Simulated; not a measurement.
# Molecular dynamics of K7Te4Se12, charge -1

The input (input.yaml):

```yaml
crystal:
  lattice:
    - [10.478257, 0.0, 0.0]
    - [0.0, 6.766711, 0.0]
    - [-3.566688, 0.0, 13.02654]
  atoms:
    - { symbol: K, position: [0.57636565, 0.65541102, 0.13450419] }
    - { symbol: K, position: [0.46924874, 0.20646781, 0.40906711] }
    - { symbol: K, position: [0.47524776, 0.19422474, 0.90268984] }
    - { symbol: K, position: [0.51001133, 0.79986605, 0.64176961] }
    - { symbol: K, position: [0.08694696, 0.32875474, 0.02007824] }
    - { symbol: K, position: [0.87896494, 0.74796571, 0.45008571] }
    - { symbol: K, position: [0.19882877, 0.29618845, 0.57856322] }
    - { symbol: Te, position: [0.8226243, 0.24611315, 0.18751085] }
    - { symbol: Te, position: [0.80285996, 0.16168232, 0.66718302] }
    - { symbol: Te, position: [0.21519896, 0.72540079, 0.86886653] }
    - { symbol: Te, position: [0.21703227, 0.7800412, 0.33815753] }
    - { symbol: Se, position: [0.84200631, 0.78260285, 0.69109393] }
    - { symbol: Se, position: [0.57843692, 0.19046438, 0.1636366] }
    - { symbol: Se, position: [0.12319946, 0.3859146, 0.79463201] }
    - { symbol: Se, position: [0.16738733, 0.14000987, 0.28857138] }
    - { symbol: Se, position: [0.81166096, 0.19721635, 0.47752493] }
    - { symbol: Se, position: [0.47508866, 0.7159023, 0.37302575] }
    - { symbol: Se, position: [0.4677542, 0.66994759, 0.88517136] }
    - { symbol: Se, position: [0.54705855, 0.27163361, 0.6459243] }
    - { symbol: Se, position: [0.78463389, 0.28857736, 0.99453744] }
    - { symbol: Se, position: [0.21270746, 0.78131557, 0.05169792] }
    - { symbol: Se, position: [0.1850549, 0.76898613, 0.51188255] }
    - { symbol: Se, position: [0.9036836, 0.59669604, 0.24646292] }
total_charge: -1
basis:
  ecutwfc: 420.0
kpoints:
  mp_grid: { grid: [1, 2, 1] }
hamiltonian:
  xc: pbesol
scf:
  occupations: { method: fermi_dirac, width: 0.05 }
  lower_state_search: "off"
md:
  timestep: 2
  n_steps: 240
  ensemble: nvt_nose_hoover
  temperature: 910.0
  initial_velocities: maxwell_boltzmann
  seed: 683434
  nose_hoover: { tau: 200.0, chain_length: 5 }
```

Launched with:

```bash
$ dft run input.yaml --threads 2 --pin off --max-ram 5120MiB --backend cpu --events-out ev --progress --plain --runs-dir out
```

It goes on from the last frame of an earlier run, with new velocities.

Output, in part (step lines):

```
md step     0: t =     0.00 fs  T =   910.0 K  F+E_penalty+E_count = -103316.32804701 eV  E_kin = 2.587785 eV  conserved = -103313.74026183 eV  (12 SCF iters)
md step     1: t =     2.00 fs  T =   912.6 K  F+E_penalty+E_count = -103316.33545170 eV  E_kin = 2.595169 eV  conserved = -103313.74028249 eV  (9 SCF iters)
md step     2: t =     4.00 fs  T =   915.1 K  F+E_penalty+E_count = -103316.34260460 eV  E_kin = 2.602299 eV  conserved = -103313.74030418 eV  (9 SCF iters)
md step     3: t =     6.00 fs  T =   917.4 K  F+E_penalty+E_count = -103316.34917594 eV  E_kin = 2.608843 eV  conserved = -103313.74032651 eV  (9 SCF iters)
md step     4: t =     8.00 fs  T =   919.4 K  F+E_penalty+E_count = -103316.35482896 eV  E_kin = 2.614465 eV  conserved = -103313.74034852 eV  (9 SCF iters)
md step     5: t =    10.00 fs  T =   920.9 K  F+E_penalty+E_count = -103316.35923527 eV  E_kin = 2.618837 eV  conserved = -103313.74036916 eV  (2 SCF iters)
md step     6: t =    12.00 fs  T =   921.9 K  F+E_penalty+E_count = -103316.36209124 eV  E_kin = 2.621654 eV  conserved = -103313.74038713 eV  (3 SCF iters)
md step     7: t =    14.00 fs  T =   922.3 K  F+E_penalty+E_count = -103316.36313458 eV  E_kin = 2.622656 eV  conserved = -103313.74040141 eV  (2 SCF iters)
[... lines left out ...]
md step   240: t =   480.00 fs  T =   929.0 K  F+E_penalty+E_count = -103314.83462601 eV  E_kin = 2.641722 eV  conserved = -103313.74009304 eV  (9 SCF iters)
```

The steps, from the saved trajectory:

```tsv
time (fs)	T (K)	potential energy less start (eV)	conserved less start (meV/atom)
0	910	0.000	0.00
16	922	-0.034	-0.01
32	894	0.045	0.00
48	855	0.156	0.00
64	838	0.206	0.00
80	868	0.125	0.01
96	938	-0.068	-0.01
112	952	-0.100	-0.01
128	902	0.046	0.00
144	864	0.160	0.00
160	839	0.236	0.00
176	805	0.344	0.00
192	786	0.410	0.00
208	770	0.474	-0.01
224	725	0.627	0.01
240	712	0.695	0.00
256	702	0.768	-0.01
272	661	0.937	0.01
288	664	0.996	0.01
304	697	0.986	0.00
320	750	0.943	0.01
336	823	0.866	-0.01
352	845	0.950	0.01
368	898	0.947	0.01
384	967	0.899	0.00
400	961	1.050	0.01
416	951	1.184	0.02
432	970	1.215	0.00
448	945	1.356	0.01
464	920	1.479	0.02
480	929	1.493	0.01
```

All steps were run. The conserved energy stayed within 0.022 meV per atom of its start (net change 0.0073 meV per atom), so the integration is sound. A run of 0.48 ps of so small a system gives no equilibrium averages. Limits of this set-up: coarse k mesh, no spin, though dangling bonds at a vacancy may carry it, a small cell, in which the defect meets its images, a typed lattice constant that wasn't relaxed here, charged cell in a uniform background, uncorrected.

Mean squared displacements from the first frame to the last, about the centre of mass: K 2.05 Å², Te 1.10 Å², Se 2.48 Å².

Last frame:

```xyz
23
Lattice="10.4783 0.0000 0.0000 0.0000 6.7667 0.0000 -3.5667 0.0000 13.0265" Properties=species:S:1:pos:R:3
K 4.476 6.200 0.559
K 4.113 1.826 5.554
K 2.882 2.605 12.081
K 3.919 4.781 8.381
K -0.022 2.251 -0.341
K 7.518 5.268 4.944
K -0.861 0.993 7.616
Te 6.957 1.240 2.843
Te 6.623 1.154 8.964
Te -0.757 5.534 10.177
Te 1.077 4.563 5.047
Se 6.857 5.446 8.013
Se 4.895 2.287 1.774
Se -0.543 3.035 10.548
Se -0.091 0.203 4.913
Se 7.170 2.688 7.004
Se 3.590 5.094 5.372
Se 1.860 6.308 10.380
Se 3.911 1.423 8.973
Se 4.051 -0.076 13.940
Se 1.211 6.170 -1.019
Se 0.856 3.534 7.210
Se 8.925 2.769 3.412
```

The run took 21 min on 2 threads of Intel(R) Xeon(R) CPU @ 2.80GHz (Skylake/Cascade Lake) (shared host), peak memory 2.1 GiB.
